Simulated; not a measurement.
# YbMn2Sb2 (P-3m1): energies of magnetic orders, part 2 of 2

Which of a few magnetic orders of YbMn2Sb2 (P-3m1) is lowest at one geometry?

DFT r²SCAN, scalar-relativistic, plane waves, PAW.

## (4) Antiferromagnetic, propagation vector (0, 0, 1/2)

Input file input.yaml:

```yaml
crystal:
  lattice:
    - [4.5328927375, 0.0, 0.0]
    - [-2.2664463688, 3.9256002633, 0.0]
    - [0.0, 0.0, 14.7490121777]
  atoms:
    - { symbol: Yb, position: [0.0, 0.0, 0.0] }
    - { symbol: Mn, position: [0.3333333333, 0.6666666667, 0.3142828779], spin: 3.5 }
    - { symbol: Mn, position: [0.6666666667, 0.3333333333, 0.1857171221], spin: -3.5 }
    - { symbol: Sb, position: [0.3333333333, 0.6666666667, 0.1225158726] }
    - { symbol: Sb, position: [0.6666666667, 0.3333333333, 0.3774841274] }
    - { symbol: Yb, position: [0.0, 0.0, 0.5] }
    - { symbol: Mn, position: [0.3333333333, 0.6666666667, 0.8142828779], spin: -3.5 }
    - { symbol: Mn, position: [0.6666666667, 0.3333333333, 0.6857171221], spin: 3.5 }
    - { symbol: Sb, position: [0.3333333333, 0.6666666667, 0.6225158726] }
    - { symbol: Sb, position: [0.6666666667, 0.3333333333, 0.8774841274] }
basis:
  ecutwfc: 500
  ecutrho_ratio: 4
kpoints:
  mp_grid: { grid: [8, 8, 2] }
hamiltonian:
  xc: r2scan
scf:
  occupations: { method: gaussian, width: 0.05 }
  lower_state_search: "off"
output:
  forces: true
  stress: true
  eigenvalues: true
  populations: true
magnetization:
  spin_polarized: true
```

Run with:

```sh
> dft run input.yaml --threads 4 --pin off --max-ram 10240MiB --backend cpu --events-out ev --progress --plain --runs-dir out
```

The program printed:

```text
Warning: RAYON_NUM_THREADS=4 ignored (pool sized by the plan → 4); use --threads N
Yb: projections on atomic orbitals take those of the free atom [Kr 4d10] 4f14 5s2 5p6 5d0 6s2, of charge +0.00 (hamiltonian.pseudopotentials.projection_atoms); the dataset's partial waves leave at most 1.5e-4 of an orbital's norm unspanned inside its sphere
Engine: dft, x86_64-unknown-linux-gnu
Pseudopotentials: kind: paw
Pseudopotential: Yb, paw, valence charge 24, recommended cutoff 500 eV (meta_gga), Yb.paw
Pseudopotential: Mn, paw, valence charge 15, recommended cutoff 500 eV (meta_gga), Mn.paw
Pseudopotential: Sb, paw, valence charge 15, recommended cutoff 500 eV (meta_gga), Sb.paw
Functional definition: r2SCAN
  parameter k0 = 0.174
  parameter k1 = 0.065
  parameter a1 = 4.9479
  exchange = r2scan_x(k0 = k0, k1 = k1, a1 = a1)
  correlation = r2scan_c
Crystal: 10 atoms, lattice volume = 262.449 Å³
Basis set: ecut = 500 eV, 6671 PW (Γ), exchange–correlation on 144×144×432 points (64 copies of the dense FFT grid, shifted against one another)
Bands: 110, of which v1, the nominal top of the filled ones, is band 84 counted from 1 (83 counted from 0)
Symmetry: 12 space group operations
Space group: P-3m1 (ITA 164), of the structure as read, at distance tolerance 6.4e-5 Å
Magnetic group: BNS 164.90 (UNI 1320), of the structure as read, at distance tolerance 6.4e-5 Å
k-points: 20 of 128
Non-local potential: Yb, projectors of the file, l = 0: 3, l = 1: 2, l = 2: 2, l = 3: 3
Non-local potential: Mn, projectors of the file, l = 0: 3, l = 1: 2, l = 2: 3, l = 3: 1
Non-local potential: Sb, projectors of the file, l = 0: 2, l = 1: 2, l = 2: 2, l = 3: 2
PAW form: soft (Blöchl's): semilocal exchange-correlation on the pseudo side does not see the compensation charge
PAW frozen core: Yb, regenerated for the run's functional (the file was generated under x = pbe(κ = 0.804, μ = 0.2195149727645171), c = pbe(β = 0.06672455060314922))
PAW frozen core: Mn, regenerated for the run's functional (the file was generated under x = pbe(κ = 0.804, μ = 0.2195149727645171), c = pbe(β = 0.06672455060314922))
PAW frozen core: Sb, regenerated for the run's functional (the file was generated under x = pbe(κ = 0.804, μ = 0.2195149727645171), c = pbe(β = 0.06672455060314922))
PAW one-centre angular grid: Yb, 2702 points (default); XC on 160 Gauss nodes
PAW one-centre angular grid: Mn, 590 points (default); XC on 160 Gauss nodes
PAW one-centre angular grid: Sb, 590 points (default); XC on 160 Gauss nodes
Initial density: superposition of atomic densities (chi_scale 0.1, normalization cell)
Starting moments: Σ|m| = 14 μB on 4 of 10 sites
Starting magnetic order: antiferromagnet; a translation exchanges its spin sublattices: spin-degenerate at every k-point
Initial wavefunctions: pseudopotential atomic-orbital guess
Functional: x = r2scan, c = r2scan; τ floored in thin density (d = 2e-4 eV/Å³)
iter 1 solved again at ethr=2.36e-3 eV; its pass at ethr=3.10e-3 eV (dr2=3.96e0 eV) is discarded
SCF iter   1: F=-69226.875006 eV  HF=-69228.514522 eV  |F-HF|=1.64e0  |Δ(HF+E_count)|=         —  Δρ=4.27e-2 (↑4.27e-2 ↓4.27e-2)  dr2=3.95e0  dr2_τ=6.20e-2  dr2_m=3.40e0  M=0.000 μB ∫|m|=17.351 μB  β_m=0.30  ethr=2.36e-3  ⟨swp⟩=1.9  Hψ=11086  notcnv=0
preconditioner: auto → Kerker (q_TF=auto, 2.533 Å⁻¹)  [metal: Δε(μ)=0.027 eV  Ē_g=5.864 eV  σ=0.050 eV  W_gap=0.28  n_scr=64 (ndim 8)  ℏωp=20.5 eV  f_vac=0.013  D(μ)=3.95/eV (n_scr^D=12)]
spin=Collinear: Kerker preconditioning applied to the charge; magnetization (m = ρ↑ − ρ↓) channel mixes plain (no charge-response kernel on spin).
SCF iter   2: F=-69085.420639 eV  HF=-69230.169415 eV  |F-HF|=1.45e2  |Δ(HF+E_count)|=    1.65e0  Δρ=9.74e-2 (↑9.74e-2 ↓9.74e-2)  dr2=1.21e2  dr2_τ=5.07e-2  dr2_m=1.21e0  M=0.000 μB ∫|m|=16.135 μB  β_m=0.30  ethr=2.35e-3  ⟨swp⟩=4.1  Hψ=4895  notcnv=0  κ⁻¹=1.0e0(r=1)
SCF iter   3: F=-69177.483613 eV  HF=-69229.722576 eV  |F-HF|=5.22e1  |Δ(HF+E_count)|=   4.47e-1  Δρ=7.50e-2 (↑7.50e-2 ↓7.50e-2)  dr2=4.51e1  dr2_τ=3.03e-1  dr2_m=5.47e0  M=0.000 μB ∫|m|=18.604 μB  β_m=0.30  ethr=2.35e-3  ⟨swp⟩=2.1  Hψ=2780  notcnv=0  defer=316  κ⁻¹=2.7e-3(r=2)
SCF iter   4: F=-69201.795625 eV  HF=-69229.852630 eV  |F-HF|=2.81e1  |Δ(HF+E_count)|=   1.30e-1  Δρ=5.44e-2 (↑5.44e-2 ↓5.44e-2)  dr2=2.51e1  dr2_τ=1.41e-1  dr2_m=2.69e0  M=0.000 μB ∫|m|=18.962 μB  β_m=0.30  ethr=2.35e-3  ⟨swp⟩=2.2  Hψ=2451  notcnv=0  defer=316  κ⁻¹=1.8e-3(r=3)
SCF iter   5: F=-69205.069650 eV  HF=-69230.109583 eV  |F-HF|=2.50e1  |Δ(HF+E_count)|=   2.57e-1  Δρ=4.77e-2 (↑4.77e-2 ↓4.77e-2)  dr2=2.24e1  dr2_τ=6.84e-2  dr2_m=1.59e0  M=0.000 μB ∫|m|=19.186 μB  β_m=0.30  ethr=2.35e-3  ⟨swp⟩=2.0  Hψ=2706  notcnv=0  defer=321  κ⁻¹=2.3e-4(r=4)
SCF iter   6: F=-69212.957005 eV  HF=-69229.245761 eV  |F-HF|=1.63e1  |Δ(HF+E_count)|=   8.64e-1  Δρ=3.78e-2 (↑3.78e-2 ↓3.78e-2)  dr2=1.42e1  dr2_τ=4.68e-2  dr2_m=8.43e-1  M=0.000 μB ∫|m|=19.310 μB  β_m=0.30  ethr=2.35e-3  ⟨swp⟩=3.0  Hψ=2580  notcnv=0  defer=321  κ⁻¹=5.7e-6(r=5)
SCF iter   7: F=-69216.834886 eV  HF=-69229.315335 eV  |F-HF|=1.25e1  |Δ(HF+E_count)|=   6.96e-2  Δρ=3.16e-2 (↑3.16e-2 ↓3.16e-2)  dr2=1.10e1  dr2_τ=3.10e-2  dr2_m=4.66e-1  M=0.000 μB ∫|m|=19.419 μB  β_m=0.30  ethr=2.35e-3  ⟨swp⟩=2.0  Hψ=2653  notcnv=0  defer=326  κ⁻¹=5.2e-6(r=6)
SCF iter   8: F=-69229.441410 eV  HF=-69229.437297 eV  |F-HF|=4.11e-3  |Δ(HF+E_count)|=   1.22e-1  Δρ=2.47e-2 (↑2.47e-2 ↓2.47e-2)  dr2=3.16e-1  dr2_τ=1.94e-2  dr2_m=1.34e0  M=0.000 μB ∫|m|=19.060 μB  β_m=0.30  ethr=2.35e-3  ⟨swp⟩=2.6  Hψ=2094  notcnv=0  defer=326  κ⁻¹=1.0e-6(r=7)
SCF iter   9: F=-69228.349610 eV  HF=-69229.819219 eV  |F-HF|=1.47e0  |Δ(HF+E_count)|=   3.82e-1  Δρ=3.50e-2 (↑3.50e-2 ↓3.50e-2)  dr2=2.09e0  dr2_τ=1.42e-2  dr2_m=2.45e0  M=0.000 μB ∫|m|=18.759 μB  β_m=0.30  ethr=1.88e-4  ⟨swp⟩=2.1  Hψ=3403  notcnv=0  defer=362  κ⁻¹=8.5e-7(r=8)
[... 2 lines left out ...]
spin-set hold released at iteration 10 (the charge has settled, or the pull on large starting moments outlasts its swing): the magnetisation degrees of freedom join the quasi-Newton model from the next iteration; the mixer history was flushed
[... 30 lines left out ...]
SCF iter  41: F=-69230.299087 eV  HF=-69230.299987 eV  |F-HF|=9.00e-4  |Δ(HF+E_count)|=   1.72e-4  Δρ=3.20e-4 (↑3.20e-4 ↓3.20e-4)  dr2=8.36e-4  dr2_τ=3.54e-7  dr2_m=5.03e-5  M=0.000 μB ∫|m|=18.922 μB  β_m=0.30  ethr=2.99e-8  ⟨swp⟩=2.1  Hψ=3314  notcnv=0  defer=374  κ⁻¹=2.5e-7(r=8)
SCF iter  42: F=-69230.299537 eV  HF=-69230.299982 eV  |F-HF|=4.44e-4  |Δ(HF+E_count)|=   5.51e-6  Δρ=2.02e-4 (↑2.02e-4 ↓2.02e-4)  dr2=3.84e-4  dr2_τ=1.30e-7  dr2_m=1.69e-5  M=0.000 μB ∫|m|=18.934 μB  β_m=0.30  ethr=2.99e-8  ⟨swp⟩=3.0  Hψ=3572  notcnv=0  defer=374  κ⁻¹=1.2e-6(r=8)
SCF iter  43: F=-69230.299842 eV  HF=-69230.299970 eV  |F-HF|=1.28e-4  |Δ(HF+E_count)|=   1.20e-5  Δρ=1.08e-4 (↑1.08e-4 ↓1.08e-4)  dr2=1.19e-4  dr2_τ=5.67e-8  dr2_m=1.85e-6  M=0.000 μB ∫|m|=18.929 μB  β_m=0.30  ethr=2.99e-8  ⟨swp⟩=2.0  Hψ=3301  notcnv=0  defer=374  κ⁻¹=1.2e-6(r=8)
SCF iter  44: F=-69230.299964 eV  HF=-69230.299963 eV  |F-HF|=2.45e-7  |Δ(HF+E_count)|=   6.24e-6  Δρ=2.57e-5 (↑2.57e-5 ↓2.57e-5)  dr2=3.29e-7  dr2_τ=3.19e-9  dr2_m=1.46e-6  M=0.000 μB ∫|m|=18.928 μB  β_m=0.30  ethr=2.99e-8  ⟨swp⟩=2.0  Hψ=2181  notcnv=0  defer=374  κ⁻¹=1.4e-6(r=8)
SCF iter  45: F=-69230.299964 eV  HF=-69230.299964 eV  |F-HF|=3.13e-7  |Δ(HF+E_count)|=   9.78e-7  Δρ=8.17e-6 (↑8.17e-6 ↓8.17e-6)  dr2=4.64e-7  dr2_τ=1.10e-9  dr2_m=5.86e-8  M=0.000 μB ∫|m|=18.929 μB  β_m=0.30  ethr=1.96e-10  ⟨swp⟩=3.0  Hψ=4369  notcnv=0  defer=374  κ⁻¹=4.5e-7(r=8)
SCF iter  46: F=-69230.299947 eV  HF=-69230.299965 eV  |F-HF|=1.88e-5  |Δ(HF+E_count)|=   1.07e-6  Δρ=3.90e-5 (↑3.90e-5 ↓3.90e-5)  dr2=1.60e-5  dr2_τ=5.70e-9  dr2_m=2.50e-7  M=0.000 μB ∫|m|=18.928 μB  β_m=0.30  ethr=1.96e-10  ⟨swp⟩=3.0  Hψ=3537  notcnv=0  defer=374  κ⁻¹=1.4e-6(r=8)
SCF iter  47: F=-69230.299964 eV  HF=-69230.299964 eV  |F-HF|=2.87e-7  |Δ(HF+E_count)|=   9.97e-7  Δρ=5.09e-6 (↑5.09e-6 ↓5.09e-6)  dr2=2.67e-7  dr2_τ=1.33e-10  dr2_m=1.97e-9  M=0.000 μB ∫|m|=18.928 μB  β_m=0.30  ethr=1.96e-10  ⟨swp⟩=3.0  Hψ=3569  notcnv=0  defer=374  κ⁻¹=2.8e-7(r=8)
SCF iter  48: F=-69230.299964 eV  HF=-69230.299964 eV  |F-HF|=5.96e-7  |Δ(HF+E_count)|=   3.44e-8  Δρ=6.79e-6 (↑6.79e-6 ↓6.79e-6)  dr2=4.96e-7  dr2_τ=2.10e-10  dr2_m=5.17e-9  M=0.000 μB ∫|m|=18.928 μB  β_m=0.30  ethr=1.59e-10  ⟨swp⟩=2.0  Hψ=2729  notcnv=0  defer=374  κ⁻¹=1.6e-7(r=8)
SCF iter  49: F=-69230.299964 eV  HF=-69230.299964 eV  |F-HF|=1.90e-7  |Δ(HF+E_count)|=   7.41e-9  Δρ=4.04e-6 (↑4.04e-6 ↓4.04e-6)  dr2=1.75e-7  dr2_τ=6.92e-11  dr2_m=1.73e-9  M=0.000 μB ∫|m|=18.928 μB  β_m=0.30  ethr=1.59e-10  ⟨swp⟩=2.0  Hψ=3299  notcnv=0  defer=374  κ⁻¹=1.9e-8(r=8)
SCF iter  50: F=-69230.299964 eV  HF=-69230.299964 eV  |F-HF|=1.74e-8  |Δ(HF+E_count)|=   8.12e-9  Δρ=1.16e-6 (↑1.16e-6 ↓1.16e-6)  dr2=1.43e-8  dr2_τ=5.36e-12  dr2_m=3.79e-11  M=0.000 μB ∫|m|=18.928 μB  ethr=5.95e-11  ⟨swp⟩=11.0  Hψ=11513  notcnv=0
SCF 1 converged in 50 iterations: F = -69230.299964 eV  dr2 = 1.43e-8
this state was not tested for a lower state beside it, because the mixer in use, unlike msr1, does not test its closes by its own steps (another_mixer; see scf.mixing.algorithm and scf.lower_state_search)
SCF converged after 50 iterations
Magnetization: 0.0000 μB (84.0000 up, 84.0000 down)
Absolute magnetization: 18.9541 μB (∫|ρ↑−ρ↓|, with the PAW one-centre terms)
Spin contamination: 9.6614 ħ² per cell (⟨S²⟩ above its minimum at these occupations)
Per-site moments (μB) at R_I (Å): [(-0.048954570479223566, 1.3118696480181504), (4.293506115820529, 1.1459747173572075), (-4.293506115820527, 1.1459747173572075), (0.0015587588815388221, 1.1459747173572075), (-0.0015587588815423124, 1.1459747173572075), (0.048954570479223934, 1.3118696480181504), (-4.293506115820527, 1.1459747173572077), (4.293506115820527, 1.1459747173572077), (-0.0015587588815392495, 1.1459747173572077), (0.0015587588815414812, 1.1459747173572077)]
Free energy (F): -69230.299964 eV
Harris-Foulkes:  -69230.299964 eV  (|F-HF|=1.74e-8)
Internal energy: -69230.296079 eV  (E = F + TS)
E sigma→0 (E₀):  -69230.298022 eV
Entropy (-TS):   -0.003885 eV (-0.389 meV/atom)
Fermi energy:    10.823358 eV
--- Per-component energies (eV) ---
  E_band       = -1987.620700
  E_kinetic    = 2732.419556
  E_local      = -28499.353479  (includes V_loc(G=0)·N_el)
  E_nonlocal   = 3566.354348
  E_hartree    = 12359.378359
  E_xc         = -1258.987794
  E_vxc        = -1498.267440  (∫ρ·V_xc dr)
  E_paw        = -38413.844358  (= ΣΔE_a)
  E_vpaw       = -3106.399817  (= ΣTr[D̂ρ^β])
  E_aug_tail   = -0.000017  (compensation charges beyond the density's cutoff)
  E_vtau       = 98.855226  (kinetic-family band-sum trace: ∫τ·v_τ [+ j·A + Jᵃ·Aᵃ] dr)
  E_ewald      = -19718.853082
  E_core_change = 2.590388  (= ΣΔE_core)
  E_smearing   = -0.003885  (= −TS)
  E_closure    = -0.000000  (closes the sum)
  Σ components = -69230.299964   (vs F -69230.299964, Δ=0.00e0)
--- Forces (eV/Å), atoms counted from 1 ---
  atom   1  Yb     0.00000000     0.00000000     0.00000000
  atom   2  Mn     0.00000000     0.00000000    -0.31288944
  atom   3  Mn    -0.00000000    -0.00000000     0.31288944
  atom   4  Sb     0.00000000     0.00000000     0.33937507
  atom   5  Sb     0.00000000    -0.00000000    -0.33937507
  atom   6  Yb     0.00000000     0.00000000     0.00000000
  atom   7  Mn     0.00000000     0.00000000    -0.31288944
  atom   8  Mn    -0.00000000    -0.00000000     0.31288944
  atom   9  Sb     0.00000000     0.00000000     0.33937507
  atom  10  Sb    -0.00000000     0.00000000    -0.33937507
  max |Σ_I F_I| component: 5.55e-17 eV/Å
--- Stress (GPa, compression-positive) ---
       -0.836005       0.000000       0.000000
       -0.000000      -0.836005      -0.000000
       -0.000000      -0.000000      -2.042609
  P = ⅓ Tr σ = -1.2382 GPa (-12.382 kbar)
--- Band table (eV; the first three rows and the last of 40) ---
[... 4 lines left out ...]
--- Löwdin populations: 10 sites ---
  site symbol       q [e]    m [muB]
     0     Yb     24.1363    -0.0886
     1     Mn     14.0221     4.5123
     2     Mn     14.0221    -4.5123
     3     Sb     15.7334    -0.0319
     4     Sb     15.7334     0.0319
     5     Yb     24.1363     0.0886
     6     Mn     14.0221    -4.5123
     7     Mn     14.0221     4.5123
     8     Sb     15.7334     0.0319
     9     Sb     15.7334    -0.0319
  spilling = 0.004197 (of n_electrons = 168.000000)
```

Wall time 57 s (4 threads of Intel Xeon Platinum 8488C (Sapphire Rapids), shared host); peak memory 2.3 GiB.

Result: volume 26.245 Å³/atom, pressure -1.24 GPa, metallic, moments in the atoms' spheres Mn 4.29, -4.29 μB.

In this order, neighbours among magnetic atoms: 0 of 3 parallel, 6 of 6 parallel (shell by shell, nearest first).

## (5) No spin polarisation

Input file input.yaml:

```yaml
crystal:
  lattice:
    - [4.5328927375, 0.0, 0.0]
    - [-2.2664463688, 3.9256002633, 0.0]
    - [0.0, 0.0, 7.3745060889]
  atoms:
    - { symbol: Yb, position: [0.0, 0.0, 0.0] }
    - { symbol: Mn, position: [0.3333333333, 0.6666666667, 0.6285657559] }
    - { symbol: Mn, position: [0.6666666667, 0.3333333333, 0.3714342441] }
    - { symbol: Sb, position: [0.3333333333, 0.6666666667, 0.2450317452] }
    - { symbol: Sb, position: [0.6666666667, 0.3333333333, 0.7549682548] }
basis:
  ecutwfc: 500
  ecutrho_ratio: 4
kpoints:
  mp_grid: { grid: [10, 10, 6] }
hamiltonian:
  xc: r2scan
scf:
  occupations: { method: gaussian, width: 0.05 }
output:
  forces: true
  stress: true
  eigenvalues: true
```

Run with:

```sh
> dft run input.yaml --threads 4 --pin off --max-ram 10240MiB --backend cpu --events-out ev --progress --plain --runs-dir out
```

The program printed, cut to the lines that bear on the results:

```text
Warning: RAYON_NUM_THREADS=4 ignored (pool sized by the plan → 4); use --threads N
[...]
[... 5 set-up lines as earlier in the session ...]
[...]
Crystal: 5 atoms, lattice volume = 131.224 Å³
Basis set: ecut = 500 eV, 3357 PW (Γ), exchange–correlation on 144×144×216 points (64 copies of the dense FFT grid, shifted against one another)
Bands: 51, of which v1, the nominal top of the filled ones, is band 42 counted from 1 (41 counted from 0)
[... 1 set-up line as earlier in the session ...]
Space group: P-3m1 (ITA 164), of the structure as read, at distance tolerance 5.1e-5 Å
k-points: 72 of 600
[...]
SCF iter   1: F=—  HF=-34609.130842 eV  |F-HF|=—  |Δ(HF+E_count)|=         —  Δρ=3.06e-2  dr2=1.28e0  dr2_τ=4.31e-2  ethr=1.77e-3  ⟨swp⟩=7.3  Hψ=14690  notcnv=0
[...]
SCF iter  26: F=-34609.180615 eV  HF=-34609.180616 eV  |F-HF|=2.57e-8  |Δ(HF+E_count)|=   6.01e-8  Δρ=5.43e-6  dr2=2.00e-8  dr2_τ=9.81e-10  ethr=1.19e-10  ⟨swp⟩=10.9  Hψ=21214  notcnv=0
[...]
SCF converged after 26 iterations
Free energy (F): -34609.180615 eV
[...]
E sigma→0 (E₀):  -34609.177049 eV
Entropy (-TS):   -0.007132 eV (-1.426 meV/atom)
Fermi energy:    9.997775 eV
[...]
--- Forces (eV/Å), atoms counted from 1 ---
  atom   1  Yb     0.00000000    -0.00000000     0.00000000
  atom   2  Mn     0.00000000    -0.00000000    -0.48298600
  atom   3  Mn    -0.00000000     0.00000000     0.48298600
  atom   4  Sb     0.00000000    -0.00000000     2.00350950
  atom   5  Sb     0.00000000     0.00000000    -2.00350950
[...]
--- Stress (GPa, compression-positive) ---
      -12.485245       0.000000      -0.000000
        0.000000     -12.485245       0.000000
       -0.000000      -0.000000     -13.638861
  P = ⅓ Tr σ = -12.8698 GPa (-128.698 kbar)
--- Band table (eV; the first three rows and the last of 72) ---
[...]
```

Run time: 20 s. Hardware: 4 threads of Intel Xeon Platinum 8488C (Sapphire Rapids), shared host; peak memory 1.1 GiB.

Read off: volume 26.245 Å³/atom, pressure -12.87 GPa, a metal on this mesh.

## (6) The orders side by side

Orders of one name are numbered as they were run above.

| order | above the lowest (meV/atom) | largest moment (μB) | pressure (GPa) | gap on the mesh (eV) | order kept |
| --- | --- | --- | --- | --- | --- |
| ferromagnetic | 79.3 | 4.37 | 0.0 | 0.00 | yes |
| antiferromagnetic, in the cell as typed | 0.0 | 4.29 | -1.3 | 0.04 | yes |
| antiferromagnetic, propagation vector (0, 0, 1/2) | 6.1 | 4.29 | -1.2 | 0.00 | yes |
| no spin polarisation | 1200.3 | 0.00 | -12.9 | 0.00 | yes |

The first row is the run of the earlier session that started with parallel moments (-6922.9564 eV/atom). A larger cell is measured against the parallel state in that same cell where that was run, so that mesh errors cancel.

## (7) Summary of results

What follows sums up all 2 parts.

```
            quantity                                                            value
        orders tried                                                                4
              lowest                          antiferromagnetic, in the cell as typed
largest moment there                                                          4.29 μB
       next above it  antiferromagnetic, propagation vector (0, 0, 1/2), 6.1 meV/atom
```

**Reading.** Of the orders that kept their pattern, the lowest is: antiferromagnetic, in the cell as typed. The next lies 6.1 meV/atom higher. Under stress at this geometry, and so lower once relaxed: antiferromagnetic, in the cell as typed (-1.3 GPa); antiferromagnetic, propagation vector (0, 0, 1/2) (-1.2 GPa); no spin polarisation (-12.9 GPa). Only these orders were tried, at zero temperature; the one found in experiment may not be among them. Spin–orbit coupling is left out, though the cell holds Yb; it can open a gap where p bands cross. No U acts on the 4f shell, so its levels can lie too near the Fermi level. Spin–orbit coupling is left out, though the cell holds Yb; it splits the 4f levels.
